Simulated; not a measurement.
# Co2PdO4: further runs

Runs on Co2PdO4. Level: PBE. Tasks: single point.

Everything below comes from runs of the program. Logs are shortened: lines on timing, memory, paths and dates and some standing lists are left out, and cuts for length are marked.

## 1. The cell of the first run

The cell holds a slab with vacuum, 7 atoms: a = 2.845 Å, b = 2.845 Å, c = 22.910 Å, α = 90.00°, β = 90.00°, γ = 120.00°.

## 2. Single point, PBE (the (0 0 1) slab of CoPdO2, cut from the database cell, not relaxed)

File input.yaml:

```yaml
crystal:
  lattice:
    - [2.8449990154, 0.0, 0.0]
    - [-1.4224995077, 2.4638414211, 0.0]
    - [0.0, 0.0, 22.909516]
  atoms:
    - { symbol: O, position: [0.0, 0.0, 0.3273748778] }
    - { symbol: Co, position: [0.3333333333, 0.6666666667, 0.3699230486] }
    - { symbol: O, position: [0.6666666667, 0.3333333333, 0.4124712194] }
    - { symbol: Pd, position: [0.6666666667, 0.3333333333, 0.5] }
    - { symbol: O, position: [0.6666666667, 0.3333333333, 0.5875287806] }
    - { symbol: Co, position: [0.0, 0.0, 0.6300769514] }
    - { symbol: O, position: [0.3333333333, 0.6666666667, 0.6726251222] }
hamiltonian:
  xc: pbe
  pseudopotentials: { kind: paw }
kpoints:
  mp_grid: { grid: [11, 11, 1] }
scf:
  occupations: { method: fermi_dirac, width: 0.05 }
output:
  forces: true
  eigenvalues: true
efield:
  axis: 3
  dipole_correction: true
  ramp_width: 0.04
```

Potentials or basis: built-in PAW.

On the command line:

```
$ dft run input.yaml --threads 4 --pin off --max-ram 11264MiB --backend cpu --events-out ev --progress --plain --runs-dir out
```

Standard output:

```text
Warning: RAYON_NUM_THREADS=4 ignored (pool sized by the plan → 4); use --threads N
Engine: dft, aarch64-unknown-linux-gnu
Pseudopotentials: kind: paw
Pseudopotential: O, paw, valence charge 6, recommended cutoff 420 eV (normal), O.paw
Pseudopotential: Co, paw, valence charge 17, recommended cutoff 420 eV (normal), Co.paw
Pseudopotential: Pd, paw, valence charge 18, recommended cutoff 420 eV (normal), Pd.paw
Functional definition: PBE
  parameter kappa = 0.804
  parameter beta = 0.06672455060314922
  exchange = pbe_x(kappa = kappa, mu = beta*pi^2/3)
  correlation = pbe_c(beta = beta)
Crystal: 7 atoms, lattice volume = 160.587 Å³
Basis set: ecut = 420 eV, 3173 PW (Γ), exchange–correlation on 40×40×320 points (8 copies of the dense FFT grid, shifted against one another)
Bands: 46, of which v1, the nominal top of the filled ones, is band 38 counted from 1 (37 counted from 0)
Symmetry: 6 space group operations
k-points: 16 of 121 (time reversal used)
Non-local potential: O, projectors of the file, l = 0: 2, l = 1: 2, l = 2: 1
Non-local potential: Co, projectors of the file, l = 0: 3, l = 1: 2, l = 2: 3, l = 3: 1
Non-local potential: Pd, projectors of the file, l = 0: 2, l = 1: 2, l = 2: 2, l = 3: 1
PAW form: soft (Blöchl's): semilocal exchange-correlation on the pseudo side does not see the compensation charge
PAW one-centre angular grid: O, 110 points (default); XC on 64 Gauss nodes
PAW one-centre angular grid: Co, 590 points (default); XC on 64 Gauss nodes
PAW one-centre angular grid: Pd, 590 points (default); XC on 64 Gauss nodes
Initial density: superposition of atomic densities (neutral atoms: chi_scale 0, normalization atom), corrected by the library's trained network
Initial wavefunctions: pseudopotential atomic-orbital guess
Functional: x = pbe(κ = 0.804, μ = 0.2195149727645171), c = pbe(β = 0.06672455060314922)
SCF iter   1: F=—  HF=-19490.914056 eV  |F-HF|=—  |Δ(HF+E_count)|=         —  Δρ=1.37e-2  dr2=2.89e-1  ethr=1.77e-3  p=0.000 e·Å  D=5.37e-14 V/Å  ΔV_dip=-0.00 eV  dr2_dipole=6.41e-7  V_vac-E_F(+/−)=7.77/7.77 eV  ⟨swp⟩=9.9  Hψ=3489  notcnv=0  defer=2
efield: sawtooth ramp at fractional position 0.9800 (placed from the atoms, in the widest stretch of the axis that holds none; the zero of the levels goes with the place), width 0.0400; the density the first Hamiltonian is built on has a dipole p = 0.000 e·Å; the dipole correction subtracts the counter field D = 5.37e-14 V/Å, which shifts the + side's vacuum level by -0.00 eV against the − side's; the planar-averaged density in the ramp window peaks in size at 4.8e-5 e/Å³
preconditioner: auto → LDOS  [metal: Δε(μ)=0.003 eV  Ē_g=9.395 eV  σ=0.050 eV  W_gap=0.02  n_scr=16 (ndim 8)  ℏωp=21.1 eV  f_vac=0.561  D(μ)=8.30/eV (n_scr^D=100)  β→1.0]
SCF iter   2: F=—  HF=-19490.911679 eV  |F-HF|=—  |Δ(HF+E_count)|=   2.38e-3  Δρ=1.19e-2  dr2=5.79e-2  ethr=3.81e-4  p=-0.000 e·Å  D=-6.48e-5 V/Å  ΔV_dip=0.00 eV  dr2_dipole=3.67e-4  V_vac-E_F(+/−)=7.75/7.74 eV  ⟨swp⟩=2.2  Hψ=956  notcnv=0  defer=33
SCF iter   3: F=—  HF=-19490.894274 eV  |F-HF|=—  |Δ(HF+E_count)|=   1.74e-2  Δρ=2.08e-3  dr2=9.01e-3  ethr=7.62e-5  p=0.000 e·Å  D=1.67e-6 V/Å  ΔV_dip=-0.00 eV  dr2_dipole=5.81e-6  V_vac-E_F(+/−)=7.76/7.76 eV  ⟨swp⟩=2.0  Hψ=822  notcnv=0  defer=33
SCF iter   4: F=—  HF=-19490.894592 eV  |F-HF|=—  |Δ(HF+E_count)|=   3.18e-4  Δρ=1.63e-3  dr2=4.33e-3  ethr=1.19e-5  p=0.000 e·Å  D=2.11e-5 V/Å  ΔV_dip=-0.00 eV  dr2_dipole=2.30e-6  V_vac-E_F(+/−)=7.75/7.75 eV  ⟨swp⟩=1.9  Hψ=920  notcnv=0  defer=33
SCF iter   5: F=—  HF=-19490.894481 eV  |F-HF|=—  |Δ(HF+E_count)|=   1.11e-4  Δρ=6.20e-4  dr2=6.59e-4  ethr=5.69e-6  p=0.000 e·Å  D=1.53e-5 V/Å  ΔV_dip=-0.00 eV  dr2_dipole=1.62e-6  V_vac-E_F(+/−)=7.73/7.73 eV  ⟨swp⟩=1.1  Hψ=704  notcnv=0  defer=33
SCF iter   6: F=—  HF=-19490.894704 eV  |F-HF|=—  |Δ(HF+E_count)|=   2.23e-4  Δρ=1.68e-4  dr2=1.03e-4  ethr=8.68e-7  p=0.000 e·Å  D=1.85e-5 V/Å  ΔV_dip=-0.00 eV  dr2_dipole=1.15e-7  V_vac-E_F(+/−)=7.72/7.72 eV  ⟨swp⟩=2.1  Hψ=908  notcnv=0  defer=33
SCF iter   7: F=—  HF=-19490.894705 eV  |F-HF|=—  |Δ(HF+E_count)|=   1.28e-6  Δρ=1.73e-4  dr2=3.98e-5  ethr=1.36e-7  p=0.000 e·Å  D=9.27e-6 V/Å  ΔV_dip=-0.00 eV  dr2_dipole=1.68e-8  V_vac-E_F(+/−)=7.72/7.72 eV  ⟨swp⟩=2.3  Hψ=982  notcnv=0  defer=33
SCF iter   8: F=—  HF=-19490.894773 eV  |F-HF|=—  |Δ(HF+E_count)|=   6.72e-5  Δρ=1.09e-4  dr2=1.44e-5  ethr=5.23e-8  p=0.000 e·Å  D=6.28e-6 V/Å  ΔV_dip=-0.00 eV  dr2_dipole=4.37e-9  V_vac-E_F(+/−)=7.72/7.72 eV  ⟨swp⟩=1.8  Hψ=816  notcnv=0  defer=33
SCF iter   9: F=—  HF=-19490.894774 eV  |F-HF|=—  |Δ(HF+E_count)|=   1.48e-6  Δρ=4.49e-5  dr2=3.34e-6  ethr=1.90e-8  p=0.000 e·Å  D=2.01e-6 V/Å  ΔV_dip=-0.00 eV  dr2_dipole=1.11e-11  V_vac-E_F(+/−)=7.72/7.72 eV  ⟨swp⟩=1.2  Hψ=747  notcnv=0  defer=33
SCF iter  10: F=—  HF=-19490.894774 eV  |F-HF|=—  |Δ(HF+E_count)|=   3.57e-7  Δρ=9.03e-6  dr2=2.55e-7  ethr=4.40e-9  p=0.000 e·Å  D=1.72e-6 V/Å  ΔV_dip=-0.00 eV  dr2_dipole=6.66e-9  V_vac-E_F(+/−)=7.72/7.72 eV  ⟨swp⟩=1.9  Hψ=849  notcnv=0  defer=33
SCF iter  11: F=-19490.894775 eV  HF=-19490.894775 eV  |F-HF|=9.29e-8  |Δ(HF+E_count)|=   2.90e-7  Δρ=3.83e-6  dr2=4.64e-8  ethr=1.32e-10  p=0.000 e·Å  D=6.38e-7 V/Å  ΔV_dip=-0.00 eV  dr2_dipole=4.17e-11  V_vac-E_F(+/−)=7.72/7.72 eV  ⟨swp⟩=14.0  Hψ=3316  notcnv=0
SCF 1 converged in 11 iterations: F = -19490.894775 eV  dr2 = 4.64e-8
SCF converged after 11 iterations
Free energy (F): -19490.894775 eV
Harris-Foulkes:  -19490.894775 eV  (|F-HF|=9.29e-8)
Internal energy: -19490.820659 eV  (E = F + TS)
E sigma→0 (E₀):  -19490.857717 eV
Entropy (-TS):   -0.074115 eV (-10.588 meV/atom)
Fermi energy:    0.962059 eV
Dipole field:    D = -0.000009 V/Å  (p = -0.000008 e·Å, saw-weighted, corrected)
Work function:   Φ+ = 7.7163 eV   Φ− = 7.7159 eV
Levels:          The Fermi level and band energies are counted from a zero that moves with the ramp; work functions are not
--- Per-component energies (eV) ---
  E_band       = -1760.257978
  E_kinetic    = 2105.416802
  E_local      = -110691.203757  (includes V_loc(G=0)·N_el)
  E_nonlocal   = 1312.332787
  E_hartree    = 53965.985945
  E_xc         = -776.673978
  E_vxc        = -991.895006  (∫ρ·V_xc dr)
  E_paw        = -7400.553470  (= ΣΔE_a)
  E_vpaw       = -1426.910901  (= ΣTr[D̂ρ^β])
  E_aug_tail   = 0.009559  (compensation charges beyond the density's cutoff)
  E_efield     = 0.000000  (sawtooth field / dipole correction)
  E_vefield    = 0.000000  (∫n·V_field dr)
  E_ewald      = 41993.865453
  E_smearing   = -0.074115  (= −TS)
  E_closure    = 0.000000  (closes the sum)
  Σ components = -19490.894775   (vs F -19490.894775, Δ=0.00e0)
--- Forces (eV/Å), atoms counted from 1 ---
  atom   1  O      0.00000000     0.00000000     1.30579734
  atom   2  Co     0.00000000     0.00000000    -1.42376386
  atom   3  O      0.00000000    -0.00000000     0.04236533
  atom   4  Pd    -0.00000000     0.00000000     0.00000474
  atom   5  O      0.00000000     0.00000000    -0.04235114
  atom   6  Co     0.00000000    -0.00000000     1.42375738
  atom   7  O     -0.00000000    -0.00000000    -1.30579061
  max |Σ_I F_I| component: 1.92e-5 eV/Å
--- Band table (eV; the first three rows and the last of 16) ---
  k-point 0: bands = ["-94.3057", "-94.3056", "-83.2537", "-57.5653", "-57.5653", "-57.5403", "-57.5403", "-57.5403", "-57.5403", "-49.3371", "-48.6867", "-48.6867", "-19.1426", "-19.0018", "-16.9084", "-16.8359", "-6.2909", "-5.2835", "-4.3657", "-4.3657", "-4.2886", "-4.2886", "-3.8056", "-2.1252", "-1.4410", "-1.3552", "-1.3552", "-1.3342", "-1.3342", "-0.8092", "-0.8092", "-0.2763", "-0.2763", "-0.2715", "-0.2715", "0.3281", "0.3281", "0.9215", "0.9940", "3.3813", "3.3813", "3.5021", "3.5021", "4.7312", "6.9403", "8.1443"]
  k-point 1: bands = ["-94.3051", "-94.3051", "-83.2520", "-57.5645", "-57.5644", "-57.5457", "-57.5457", "-57.5416", "-57.5416", "-49.3351", "-48.7039", "-48.6909", "-19.0563", "-18.9131", "-16.8924", "-16.8244", "-6.2464", "-5.2318", "-4.4660", "-4.4154", "-4.3191", "-4.2361", "-3.5838", "-1.9559", "-1.8190", "-1.5453", "-1.5053", "-1.3580", "-1.2545", "-1.2118", "-1.1145", "-0.3594", "-0.2785", "-0.0397", "0.0575", "0.2958", "0.4626", "0.9496", "1.0533", "3.1306", "3.2763", "3.3244", "3.4461", "4.8422", "7.3683", "8.3580"]
  k-point 2: bands = ["-94.3037", "-94.3037", "-83.2472", "-57.5624", "-57.5623", "-57.5602", "-57.5602", "-57.5451", "-57.5450", "-49.3295", "-48.7499", "-48.7024", "-18.8191", "-18.6682", "-16.8475", "-16.7922", "-6.1452", "-5.1955", "-4.6053", "-4.5643", "-4.2022", "-4.0996", "-3.1548", "-2.7778", "-2.4055", "-1.9091", "-1.6988", "-1.6758", "-1.2853", "-1.0112", "-0.7702", "-0.6169", "-0.3155", "0.1010", "0.2668", "0.4122", "0.6784", "0.9482", "1.0886", "2.6006", "2.8362", "3.2088", "3.3331", "5.0565", "8.4343", "8.9729"]
  k-point 15: bands = ["-94.2985", "-94.2985", "-83.2289", "-57.5941", "-57.5941", "-57.5808", "-57.5808", "-57.5537", "-57.5536", "-49.3080", "-48.8567", "-48.8155", "-17.8923", "-17.6977", "-16.5458", "-16.5458", "-5.6628", "-5.5074", "-5.3412", "-4.8318", "-4.5888", "-4.5266", "-3.8488", "-3.3528", "-2.6052", "-2.5586", "-2.2217", "-2.0887", "-1.6624", "-0.9645", "-0.8807", "-0.7208", "-0.0540", "-0.0370", "0.2024", "0.6134", "0.8588", "0.8907", "1.7514", "2.7683", "2.7861", "2.8141", "3.0935", "7.8234", "9.7223", "11.9427"]
```

Wall time 4 s (4 threads of Arm Neoverse V2, shared host); peak memory 0.48 GiB.

What came out:

| Quantity | Value |
| --- | --- |
| Free energy | -19490.8948 eV |
| Largest force | 1.424 eV/Å |
| Band gap on the k mesh | none (metal or under the smearing width) |
| Work function of the upper face | 7.72 eV |
| Work function of the lower face | 7.72 eV |
| Dipole across the slab | 0.000 e·Å |

Forces in eV/Å, atoms in the order of the input:
```
O    0.000  0.000  1.306
Co   0.000  0.000 -1.424
O    0.000  0.000  0.042
Pd   0.000  0.000  0.000
O    0.000  0.000 -0.042
Co   0.000  0.000  1.424
O    0.000  0.000 -1.306
```

Levels at points of the mesh, in eV from the Fermi level:
```tsv
k point	band 34	band 35	band 36	band 37	band 38	band 39	band 40	band 41	band 42	band 43
(0.00, 0.00, 0.00)	-1.23	-1.23	-0.63	-0.63	-0.04	0.03	2.42	2.42	2.54	2.54
```

Caveat: the run has no spin polarisation; semilocal functionals often make such compounds metallic where correlation or magnetic order opens a gap, which also shifts bond lengths. Spin polarisation is off, so any magnetic state and its effect on volume and gap are missing.

## 3. Single point, PBE, collinear spin, ferromagnetic start (the (0 0 1) slab of CoPdO2, cut from the database cell, not relaxed)

input.yaml, as its differences from that of step 2:

```diff
@@ -7,3 +7,3 @@
     - { symbol: O, position: [0.0, 0.0, 0.3273748778] }
-    - { symbol: Co, position: [0.3333333333, 0.6666666667, 0.3699230486] }
+    - { symbol: Co, position: [0.3333333333, 0.6666666667, 0.3699230486], spin: 2.0 }
     - { symbol: O, position: [0.6666666667, 0.3333333333, 0.4124712194] }
@@ -11,3 +11,3 @@
     - { symbol: O, position: [0.6666666667, 0.3333333333, 0.5875287806] }
-    - { symbol: Co, position: [0.0, 0.0, 0.6300769514] }
+    - { symbol: Co, position: [0.0, 0.0, 0.6300769514], spin: 2.0 }
     - { symbol: O, position: [0.3333333333, 0.6666666667, 0.6726251222] }
@@ -16,2 +16,4 @@
   pseudopotentials: { kind: paw }
+magnetization:
+  spin_polarized: true
 kpoints:
```

Potentials or basis: built-in PAW.

On the command line:

```
$ dft run input.yaml --threads 4 --pin off --max-ram 11264MiB --backend cpu --events-out ev --progress --plain --runs-dir out
```

Wall time 16 s (4 threads of Arm Neoverse V2, shared host); peak memory 0.57 GiB.

The run converged. Its results:

- Free energy: -19490.9357 eV
- Largest force: 1.391 eV/Å
- Band gap on the k mesh: none (metal or under the smearing width)
- Net moment: -0.99 μB per cell
- Absolute moment: 1.02 μB per cell
- Site moments: O -0.06, -0.02; Co -0.36; Pd -0.01 μB
- Work function of the upper face: 7.66 eV
- Work function of the lower face: 7.66 eV
- Dipole across the slab: 0.000 e·Å

Forces in eV/Å, atoms in the order of the input:
```
O    0.000  0.000  1.267
Co   0.000  0.000 -1.391
O    0.000  0.000  0.046
Pd   0.000  0.000  0.000
O    0.000  0.000 -0.046
Co   0.000  0.000  1.391
O    0.000  0.000 -1.267
```

Levels at points of the mesh, in eV from the Fermi level:
Spin up:
```
           k point  band 36  band 37  band 38  band 39  band 40  band 41
(0.00, 0.00, 0.00)    -0.67    -0.67     0.17     0.25     2.43     2.43
```
Spin down:
```
           k point  band 36  band 37  band 38  band 39  band 40  band 41  band 42  band 43
(0.00, 0.00, 0.00)    -0.69    -0.69    -0.43    -0.37     2.23     2.23     2.36     2.36
```

Caveat: semilocal functionals often make such compounds metallic where correlation or magnetic order opens a gap, which also shifts bond lengths.

[end of part 1 of 2]
